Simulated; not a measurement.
**InSe: the structure under pressure**

Aim: for InSe, follow the structure under pressure.

The COD entry's cell or inner coordinates are ideal or old and differ from later refinements, so a difference from it is no clean test against experiment.

Method: DFT PBE, scalar-relativistic, plane waves, PAW.

**What was measured.**

“High Broad‐Band Photoresponsivity of Mechanically Formed InSe–Graphene van der Waals Heterostructures”, 2015, pmc:4768130 reports, for a bulk crystal of InSe: lattice constant a 4.002 Å; lattice constant c 24.961 Å.

The results are compared with them further down.

## Step 1: The system as given

The structure is trigonal, space group R3m (No. 160). The conventional cell has a = 4.000 Å, b = 4.000 Å, c = 25.320 Å, α = 90.00°, β = 90.00°, γ = 120.00°. In (site symmetry 3m) is surrounded by 3 Se at 2.64 Å and 1 In at 2.82 Å. In (site symmetry 3m) is surrounded by 3 Se at 2.63 Å and 1 In at 2.82 Å. Around Se (site symmetry 3m) lie 3 In at 2.64 Å. Se (site symmetry 3m) has 3 In at 2.63 Å as nearest neighbours.

Coordinates:

```
In Se
1.0
     2.00000    1.15470    8.44000
    -2.00000    1.15470    8.44000
     0.00000   -2.30940    8.44000
In Se
2 2
Direct
  0.00000 0.00000 0.00000
  0.11140 0.11140 0.11140
  0.61650 0.61650 0.61650
  0.82810 0.82810 0.82810
```

The structure rests on an entry of the Crystallography Open Database; cell or positions may have been set otherwise for this series.

## Step 2: Cell and atoms relaxed at 0 GPa

Contents of input.yaml:

```yaml
crystal:
  lattice:
    - [2.0, 1.1547005384, 8.44]
    - [-2.0, 1.1547005384, 8.44]
    - [0.0, -2.3094010768, 8.44]
  atoms:
    - { symbol: In, position: [0.0, 0.0, 0.0] }
    - { symbol: In, position: [0.1114, 0.1114, 0.1114] }
    - { symbol: Se, position: [0.6165, 0.6165, 0.6165] }
    - { symbol: Se, position: [0.8281, 0.8281, 0.8281] }
scf:
  occupations: { method: gaussian, width: 0.02 }
output:
  forces: true
  stress: true
  eigenvalues: true
  write_density: true
  write_potential: true
  elf: true
  volumetric_format: npy
hamiltonian:
  xc: pbe
basis:
  ecutwfc: 450
kpoints:
  mp_grid: { grid: [9, 9, 9] }
relax:
  f_tol: 0.004
  max_steps: 60
  cell: { stress_tol: 0.02, p_target: 0 }
```

The run is started by

```
$ dft run input.yaml --threads 4 --pin off --max-ram 10240MiB --backend cpu --events-out ev --progress --plain --runs-dir out
```

Output:

```text
Warning: RAYON_NUM_THREADS=4 ignored (pool sized by the plan → 4); use --threads N
basis.fft_grid_basis auto: the FFT boxes are laid along the combinations [[1, -1, 0], [0, 1, 0], [0, -1, 1]] of the cell's own vectors, 4.000, 8.750 and 4.000 Å long. The dense box has 30×64×30 points. Along the cell's own vectors, as sized, it would have 64×64×64, 4.55 times as many. Of the 6 symmetry operations that the crystal satisfies within crystal.symmetry.tolerance (time reversal apart; of a slab, those that keep its plane) the dense box along the cell's own vectors carries 6, and the one as laid loses 4 of those. basis.fft_grid_basis: typed keeps the cell's own vectors: state it where this run's energies or levels are differenced outside the engine with another run's, or held beside a run that keeps those vectors. Those combinations have planes normal to reciprocal vector 3, as the cell's own vectors have. Each planar average written beside output.write_density, output.write_potential has a row for each plane of the box: 30. The volumetric files lie along those combinations, not along the cell's own vectors: a cube or XSF file states them, and fields.json those of NumPy files.
Engine: dft, x86_64-unknown-linux-gnu
Pseudopotentials: kind: paw
Pseudopotential: In, paw, valence charge 13, recommended cutoff 420 eV (normal), In.paw
Pseudopotential: Se, paw, valence charge 16, recommended cutoff 420 eV (normal), Se.paw
Functional definition: PBE
  parameter kappa = 0.804
  parameter beta = 0.06672455060314922
  exchange = pbe_x(kappa = kappa, mu = beta*pi^2/3)
  correlation = pbe_c(beta = beta)
Crystal: 4 atoms, lattice volume = 116.948 Å³
Basis set: ecut = 450 eV, 2495 PW (Γ), FFT grids on a1−a2, a2, −a2+a3, exchange–correlation on 60×128×60 points (8 copies of the dense FFT grid, shifted against one another)
Bands: 35, of which v1, the nominal top of the filled ones, is band 29 counted from 1 (28 counted from 0)
Symmetry: 6 space group operations
Space group: R3m (ITA 160), of the structure as read, at distance tolerance 4.9e-5 Å
k-points: 85 of 729 (time reversal used)
Non-local potential: In, projectors of the file, l = 0: 2, l = 1: 2, l = 2: 2, l = 3: 2
Non-local potential: Se, projectors of the file, l = 0: 2, l = 1: 2, l = 2: 3, l = 3: 1
PAW form: soft (Blöchl's): semilocal exchange-correlation on the pseudo side does not see the compensation charge
PAW one-centre angular grid: In, 590 points (default); XC on 64 Gauss nodes
PAW one-centre angular grid: Se, 590 points (default); XC on 64 Gauss nodes
Initial density: superposition of atomic densities (neutral atoms: chi_scale 0, normalization atom), corrected by the library's trained network
Initial wavefunctions: pseudopotential atomic-orbital guess
Functional: x = pbe(κ = 0.804, μ = 0.2195149727645171), c = pbe(β = 0.06672455060314922)
SCF iter   1: F=—  HF=-22135.873218 eV  |F-HF|=—  |Δ(HF+E_count)|=         —  Δρ=1.72e-3  dr2=1.08e-2  ethr=1.77e-3  ⟨swp⟩=7.0  Hψ=12493  notcnv=0
preconditioner: auto → Resta (q_TF=auto, 2.427 Å⁻¹)  ε∞=3.3  [insulator: Δε(μ)=0.633 eV  Ē_g=13.995 eV  σ=0.020 eV  W_gap=1.00  n_scr=30 (ndim 8)  ℏωp=21.2 eV  f_vac=0.086  D(μ)=0.00/eV (n_scr^D=0)  ε∞_Penn≈3.3]
SCF iter   2: F=—  HF=-22135.869178 eV  |F-HF|=—  |Δ(HF+E_count)|=   4.04e-3  Δρ=7.97e-4  dr2=6.17e-4  ethr=1.85e-5  ⟨swp⟩=2.3  Hψ=5654  notcnv=0  defer=96
SCF iter   3: F=—  HF=-22135.869198 eV  |F-HF|=—  |Δ(HF+E_count)|=   1.99e-5  Δρ=3.87e-4  dr2=1.60e-4  ethr=1.06e-6  ⟨swp⟩=2.0  Hψ=4427  notcnv=0  defer=96
SCF iter   4: F=—  HF=-22135.869290 eV  |F-HF|=—  |Δ(HF+E_count)|=   9.26e-5  Δρ=1.12e-4  dr2=1.75e-5  ethr=2.76e-7  ⟨swp⟩=2.4  Hψ=3972  notcnv=0  defer=96
SCF iter   5: F=—  HF=-22135.869309 eV  |F-HF|=—  |Δ(HF+E_count)|=   1.91e-5  Δρ=2.68e-5  dr2=1.69e-6  ethr=3.01e-8  ⟨swp⟩=2.0  Hψ=5344  notcnv=0  defer=96
SCF iter   6: F=—  HF=-22135.869311 eV  |F-HF|=—  |Δ(HF+E_count)|=   1.17e-6  Δρ=8.81e-6  dr2=1.27e-7  ethr=2.91e-9  ⟨swp⟩=2.0  Hψ=5344  notcnv=0  defer=96
SCF iter   7: F=-22135.869311 eV  HF=-22135.869311 eV  |F-HF|=6.61e-9  |Δ(HF+E_count)|=   1.99e-7  Δρ=2.13e-6  dr2=6.02e-9  ethr=1.72e-10  ⟨swp⟩=13.2  Hψ=19890  notcnv=0
SCF 1 converged in 7 iterations: F = -22135.869311 eV  dr2 = 6.02e-9
relax step   1: F+E_penalty+E_count = -22135.86931087 eV  Δ(F+E_penalty+E_count) = +0.000e0 eV  max|allowed force component| = 3.649e-1 eV/Å  Δτ_max = 0.0000 Å  P = +2.746 GPa  Ω = 116.948 Å³  (7 SCF iters, dr2 threshold 1.00e-7 eV, accepted)
[... from here on, the SCF cycles and remarks between the steps are left out ...]
relax step   2: F+E_penalty+E_count = -22135.91315565 eV  Δ(F+E_penalty+E_count) = -4.384e-2 eV  max|allowed force component| = 5.388e-1 eV/Å  Δτ_max = 0.1639 Å  P = -0.347 GPa  Ω = 131.349 Å³  energy of the carried Pulay correction = -2.004e-3 eV  (8 SCF iters, dr2 threshold 4.00e-7 eV, accepted)
relax step   3: F+E_penalty+E_count = -22135.94487480 eV  Δ(F+E_penalty+E_count) = -3.172e-2 eV  max|allowed force component| = 3.668e-2 eV/Å  Δτ_max = 0.0440 Å  P = -0.125 GPa  Ω = 128.860 Å³  energy of the carried Pulay correction = -1.675e-3 eV  (7 SCF iters, dr2 threshold 4.00e-7 eV, accepted)
relax step   4: F+E_penalty+E_count = -22135.94726194 eV  Δ(F+E_penalty+E_count) = -2.387e-3 eV  max|allowed force component| = 2.108e-2 eV/Å  Δτ_max = 0.0176 Å  P = +0.062 GPa  Ω = 129.143 Å³  energy of the carried Pulay correction = -1.712e-3 eV  (6 SCF iters, dr2 threshold 2.18e-7 eV, accepted)
relax step   5: F+E_penalty+E_count = -22135.94922828 eV  Δ(F+E_penalty+E_count) = -1.966e-3 eV  max|allowed force component| = 2.000e-2 eV/Å  Δτ_max = 0.0325 Å  P = +0.131 GPa  Ω = 130.444 Å³  energy of the carried Pulay correction = -1.885e-3 eV  (7 SCF iters, dr2 threshold 1.06e-7 eV, accepted)
relax step   6: F+E_penalty+E_count = -22135.94993496 eV  Δ(F+E_penalty+E_count) = -7.067e-4 eV  max|allowed force component| = 2.726e-2 eV/Å  Δτ_max = 0.0258 Å  P = +0.054 GPa  Ω = 132.007 Å³  energy of the carried Pulay correction = -2.090e-3 eV  (7 SCF iters, dr2 threshold 5.40e-8 eV, accepted)
relax step   7: F+E_penalty+E_count = -22135.95033591 eV  Δ(F+E_penalty+E_count) = -4.009e-4 eV  max|allowed force component| = 3.799e-3 eV/Å  Δτ_max = 0.0331 Å  P = +0.000 GPa  Ω = 133.845 Å³  energy of the carried Pulay correction = -2.329e-3 eV  (8 SCF iters, dr2 threshold 4.64e-8 eV, accepted)
relax step   8: F+E_penalty+E_count = -22135.95030931 eV  Δ(F+E_penalty+E_count) = +2.660e-5 eV  max|allowed force component| = 1.937e-3 eV/Å  Δτ_max = 0.0142 Å  P = +0.009 GPa  Ω = 134.569 Å³  energy of the carried Pulay correction = -2.421e-3 eV  (11 SCF iters, accepted)
relax step   9: F+E_penalty+E_count = -22135.95027200 eV  Δ(F+E_penalty+E_count) = +3.730e-5 eV  max|allowed force component| = 5.074e-3 eV/Å  Δτ_max = 0.0037 Å  P = -0.014 GPa  Ω = 134.856 Å³  energy of the carried Pulay correction = -2.458e-3 eV  (9 SCF iters, rejected (line search))
relax step  10: F+E_penalty+E_count = -22135.95029657 eV  Δ(F+E_penalty+E_count) = +1.273e-5 eV  max|allowed force component| = 3.213e-4 eV/Å  Δτ_max = 0.0019 Å  P = +0.000 GPa  Ω = 134.704 Å³  energy of the carried Pulay correction = -2.439e-3 eV  (8 SCF iters, accepted)
relax step  11: F+E_penalty+E_count = -22135.95028261 eV  Δ(F+E_penalty+E_count) = +1.397e-5 eV  max|allowed force component| = 1.420e-4 eV/Å  Δτ_max = 0.0022 Å  P = +0.000 GPa  Ω = 134.821 Å³  energy of the carried Pulay correction = -2.453e-3 eV  (8 SCF iters, accepted)
relax step  12: F+E_penalty+E_count = -22135.95302593 eV  Δ(F+E_penalty+E_count) = -2.743e-3 eV  max|allowed force component| = 3.676e-4 eV/Å  Δτ_max = 0.0000 Å  P = -0.001 GPa  Ω = 134.821 Å³  stress off target by 3.35e-3 GPa  SCF on the basis re-selected at this cell (its energy is not comparable with the rows above)  (10 SCF iters)
basis re-selected at this cell: Δ(F+E_penalty+E_count) = -2.743e-3 eV, ΔP = -0.001 GPa vs the last step (what re-selecting the basis moved, of the pressure what is left beyond the Pulay correction that the steps carried, after the strain that the cell walked since its last selection, with what the two solves' SCF thresholds leave and, on support functions, any second-order correction that the steps lacked; it is no measure of the basis error at this ecutwfc). The dense FFT grid was sized anew with the basis: this SCF ran on 30×72×30 points, the steps before it on 30×64×30, so part of this shift can come from that change (see relax.cell in the input reference). This SCF's stress stands 3.35e-3 GPa from its target on what of the cell is left free (relax.cell.stress_tol is 2.00e-2 GPa) and its largest allowed force component is 3.68e-4 eV/Å (relax.f_tol is 4.00e-3 eV/Å): within both
SCF converged after 10 iterations
Free energy (F): -22135.953026 eV
Harris-Foulkes:  -22135.953026 eV  (|F-HF|=0.00e0)
Internal energy: -22135.953026 eV  (E = F + TS)
E sigma→0 (E₀):  -22135.953026 eV
Fermi energy:    5.648179 eV
--- Per-component energies (eV) ---
  E_band       = -1004.413692
  E_kinetic    = 720.698951
  E_local      = -8763.168572  (includes V_loc(G=0)·N_el)
  E_nonlocal   = -457.092988
  E_hartree    = 4028.870630
  E_xc         = -637.686404
  E_vxc        = -393.043551  (∫ρ·V_xc dr)
  E_paw        = -12132.835269  (= ΣΔE_a)
  E_vpaw       = -169.547888  (= ΣTr[D̂ρ^β])
  E_aug_tail   = -0.000898  (compensation charges beyond the density's cutoff)
  E_ewald      = -4894.738476
  E_smearing   = -0.000000  (= −TS)
  E_closure    = 0.000000  (closes the sum)
  Σ components = -22135.953026   (vs F -22135.953026, Δ=0.00e0)
--- Forces (eV/Å), atoms counted from 1 ---
  atom   1  In    -0.00000000     0.00000000     0.00006468
  atom   2  In     0.00000000     0.00000000    -0.00013196
  atom   3  Se     0.00000000     0.00000000     0.00036767
  atom   4  Se     0.00000000    -0.00000000    -0.00030000
  max |Σ_I F_I| component: 3.87e-7 eV/Å
--- Stress (GPa, compression-positive) ---
        0.000208       0.000000       0.000000
        0.000000       0.000208      -0.000000
        0.000000      -0.000000      -0.003353
  P = ⅓ Tr σ = -0.0010 GPa (-0.010 kbar)
--- Band table (eV; the first three rows and the last of 85) ---
  k-point 0: bands = ["-41.7804", "-41.7804", "-41.7798", "-41.7798", "-41.7464", "-41.7464", "-41.7460", "-41.7460", "-41.7341", "-41.7337", "-9.1182", "-8.9469", "-8.9469", "-8.8718", "-8.8718", "-8.8637", "-8.8637", "-8.7012", "-8.7012", "-8.6674", "-7.5659", "-7.3976", "-0.3801", "2.0730", "4.3454", "4.3454", "4.3870", "4.3870", "4.5046", "6.7019", "7.5271", "9.8092", "9.8092", "11.0292", "11.0292"]
[... 3 lines left out ...]
--- Relaxed structure (11 steps of the walk, 10 accepted, 1 SCFs on fresh bases) ---
  F+E_penalty+E_count = -22135.95302593 eV   max|allowed force component| = 3.676e-4 eV/Å   (the final SCF, on the basis selected at the relaxed cell)
  cell:  # Å, volume = 134.8211 Å³
    - [2.043563614677634, 1.1798520030402577, 9.319462339159404]
    - [-2.043563614677634, 1.1798520030402577, 9.319462339159404]
    - [-1.4687350451283219e-33, -2.3597040060805137, 9.319462339159404]
  atoms:
    - { symbol: In, position: [0.005129650875683545, 0.005129650875683545, 0.005129650875683551] }
    - { symbol: In, position: [0.10620166824251688, 0.10620166824251688, 0.10620166824251688] }
    - { symbol: Se, position: [0.6262606135891754, 0.6262606135891754, 0.6262606135891754] }
    - { symbol: Se, position: [0.8184080672926237, 0.8184080672926237, 0.8184080672926238] }
```

It took 2.5 min on 4 threads of Intel Xeon Platinum 8259CL at 2.50GHz (Skylake/Cascade Lake), shared host; peak memory 0.75 GiB.

Relaxation path:

| step | energy from step 1 (eV/cell) | largest force component (eV/Å) | pressure (GPa) | volume (Å³) |
| --- | --- | --- | --- | --- |
| 1 | 0.0000 | 0.3649 | 2.75 | 116.95 |
| 2 | -0.0438 | 0.5388 | -0.35 | 131.35 |
| 3 | -0.0756 | 0.0367 | -0.12 | 128.86 |
| 4 | -0.0780 | 0.0211 | 0.06 | 129.14 |
| 5 | -0.0799 | 0.0200 | 0.13 | 130.44 |
| 6 | -0.0806 | 0.0273 | 0.05 | 132.01 |
| 7 | -0.0810 | 0.0038 | 0.00 | 133.85 |
| 8 | -0.0810 | 0.0019 | 0.01 | 134.57 |
| 9 | -0.0810 | 0.0051 | -0.01 | 134.86 |
| 10 | -0.0810 | 0.0003 | 0.00 | 134.70 |
| 11 | -0.0810 | 0.0001 | 0.00 | 134.82 |
| 12 | -0.0837 | 0.0004 | 0.00 | 134.82 |

Step 1 is the start. Step 12 repeats the geometry before it on a plane-wave basis chosen anew for that cell, so its energy need not be comparable with the rows above. Step 9 was tried and not accepted.

Lengths and angles in the start's conventional setting:

«Before» is this run's own start.

|  | before | after | change |
| --- | --- | --- | --- |
| a (Å) | 4.000 | 4.087 | +2.2 % |
| b (Å) | 4.000 | 4.087 | +2.2 % |
| c (Å) | 25.320 | 27.958 | +10.4 % |
| volume (Å³/atom) | 29.24 | 33.71 | +15.3 % |
| shortest distance (Å) | 2.634 | 2.681 | +1.8 % |
| space group (0.01 Å) | R3m | R3m | same |

The end holds layers, chains or molecules that no bond joins, and this functional has no dispersion term, so the space between them comes out too large.

Forces and stress were held to the start's 6 operations: a distortion of lower symmetry was not tested.

The maps below are laid out on this run's own conventional cell (a, b, c = 4.087, 4.087, 27.958 Å).

Density in a lattice plane of the grid's cell (edges 4.09 and 27.96 Å, at 0.000 of the third edge), which holds In and Se.

Ten even steps from ' ' (0.01 e/Å³) to '@' (11.99 e/Å³):
```
            
            
            
++          
            
            
::          
..          
            
            
            
            
            
            
            
            
            
@@..      ..
            
@@..      ..
```
Columns run along the first of these edges and rows up along the second, over one cell in 6 and 20 even steps from the bottom left corner. Atoms in the plane (fractional): In at (0.00, 0.01), In at (0.00, 0.11), Se at (0.00, 0.63), Se at (0.00, 0.82).

ELF in the same plane.

Values, 12 rows by 6 columns:
```
0.01 0.03 0.27 0.50 0.27 0.03
0.56 0.81 0.55 0.05 0.55 0.81
0.14 0.13 0.24 0.29 0.24 0.13
0.67 0.63 0.26 0.20 0.26 0.63
0.86 0.79 0.27 0.01 0.27 0.79
0.01 0.09 0.56 0.73 0.56 0.09
0.02 0.07 0.23 0.25 0.23 0.08
0.02 0.10 0.25 0.23 0.25 0.10
0.00 0.03 0.27 0.45 0.27 0.03
0.09 0.16 0.56 0.69 0.56 0.16
0.16 0.28 0.23 0.07 0.23 0.28
0.00 0.19 0.25 0.38 0.25 0.19
```
Columns run along the first of these edges and rows up along the second, over one cell in 6 and 12 even steps from the bottom left corner. Atoms in the plane (fractional): In at (0.00, 0.01), In at (0.00, 0.11), Se at (0.00, 0.63), Se at (0.00, 0.82).

Both are smooth fields of the valence electrons: close to the nuclei they are not physical.

Maxima of ELF outside the ion cores: 0.88 beside Se, off the lines to its neighbours, 1.0 Å from Se; 0.81 in the shell around Se, 0.8 Å from Se; 0.81 on the Se–In line, 0.9 Å from Se.

(Continued in part 2 of 4.)
